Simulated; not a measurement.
**KBe4I: one candidate of a structure search**

Aim: relax a trial structure of KBe4I and see where it ends.

Program: an electronic-structure code. Level of theory: DFT PBE, scalar-relativistic, plane waves, PAW. These are calculated values, not measurements.

**1. The structure to begin with**

Symmetry: F-43m, No. 216, cubic system. The conventional cell has a = 7.319 Å, b = 7.319 Å, c = 7.319 Å, α = 90.00°, β = 90.00°, γ = 90.00°. K (site symmetry -43m) is surrounded by 12 Be at 3.04 Å and 4 I at 3.17 Å. I (site symmetry -43m) is surrounded by 12 Be at 3.03 Å and 4 K at 3.17 Å.

Coordinates:

```cif
data_structure
_symmetry_space_group_name_H-M 'P 1'
_symmetry_Int_Tables_number 1
_cell_length_a 5.1755
_cell_length_b 5.1755
_cell_length_c 5.1755
_cell_angle_alpha 60.000
_cell_angle_beta 60.000
_cell_angle_gamma 60.000
_cell_volume 98.03
loop_
_atom_site_label
_atom_site_type_symbol
_atom_site_fract_x
_atom_site_fract_y
_atom_site_fract_z
_atom_site_occupancy
K1 K 0.00000 0.00000 0.00000 1
Be1 Be 0.37550 0.37550 0.37550 1
Be2 Be 0.37550 0.87350 0.37550 1
Be3 Be 0.87350 0.37550 0.37550 1
Be4 Be 0.37550 0.37550 0.87350 1
I1 I 0.75000 0.75000 0.75000 1
```

Recipe of the guess: species swapped into a database cell of MgCu4Sn (F-43m, No. 216), with I on the Mg sites, Be on the Cu sites and K on the Sn sites. Lengths come from tabulated atomic sizes and are only a guess.

**2. The guess as it stands, on a coarse mesh**

input.yaml

```yaml
crystal:
  lattice:
    - [0.0, 3.65965037, 3.65965037]
    - [3.65965037, 0.0, 3.65965037]
    - [3.65965037, 3.65965037, 0.0]
  atoms:
    - { symbol: K, position: [0.0, 0.0, 0.0] }
    - { symbol: Be, position: [0.37549897, 0.37549897, 0.37549897] }
    - { symbol: Be, position: [0.37549897, 0.87350309, 0.37549897] }
    - { symbol: Be, position: [0.87350309, 0.37549897, 0.37549897] }
    - { symbol: Be, position: [0.37549897, 0.37549897, 0.87350309] }
    - { symbol: I, position: [0.75, 0.75, 0.75] }
basis:
  ecutwfc: 420
kpoints:
  mp_grid: { grid: [4, 4, 4] }
hamiltonian:
  xc: pbe
scf:
  occupations: { method: gaussian, width: 0.1 }
  lower_state_search: "off"
output:
  forces: true
  stress: true
  eigenvalues: true
```

Command:

```sh
$ dft run input.yaml --threads 1 --pin off --max-ram 2560MiB --backend cpu --events-out ev --progress --plain --runs-dir out
```

Log, cut to the lines that bear on the results:

```text
[...]
SCF converged after 7 iterations
Free energy (F): -9415.377394 eV
[...]
E sigma→0 (E₀):  -9415.368375 eV
Entropy (-TS):   -0.018037 eV (-3.006 meV/atom)
Fermi energy:    8.349404 eV
[...]
--- Forces (eV/Å), atoms counted from 1 ---
  atom   1  K      0.00000000    -0.00000000    -0.00000000
  atom   2  Be    -0.13535254    -0.13535254    -0.13535254
  atom   3  Be     0.13535254    -0.13535254     0.13535254
  atom   4  Be    -0.13535254     0.13535254     0.13535254
  atom   5  Be     0.13535254     0.13535254    -0.13535254
  atom   6  I     -0.00000000    -0.00000000    -0.00000000
[...]
--- Stress (GPa, compression-positive) ---
        3.344871      -0.000000      -0.000000
        0.000000       3.344871       0.000000
       -0.000000       0.000000       3.344871
  P = ⅓ Tr σ = 3.3449 GPa (33.449 kbar)
--- Band table (eV; the first three rows and the last of 8) ---
  k-point 0: bands = ["-38.7914", "-38.7914", "-38.7914", "-38.7808", "-38.7808", "-21.9884", "-6.6226", "-5.7034", "-5.7034", "-5.7034", "2.5878", "2.9824", "2.9824", "2.9824", "5.5576", "7.8712", "7.8712", "8.0804", "8.0804", "8.0804", "9.5722", "9.5722", "9.5722"]
[...]
```

Run time: 0.68 s. Hardware: 1 thread of AMD EPYC 9R45 (Zen 5), shared host; peak memory 0.37 GiB.

From the probe: pressure 3.3 GPa, largest force 0.23 eV/Å, gap on this mesh none (metal). The relaxation goes to the converged mesh at once.

(Part 1 of 3 ends here.)
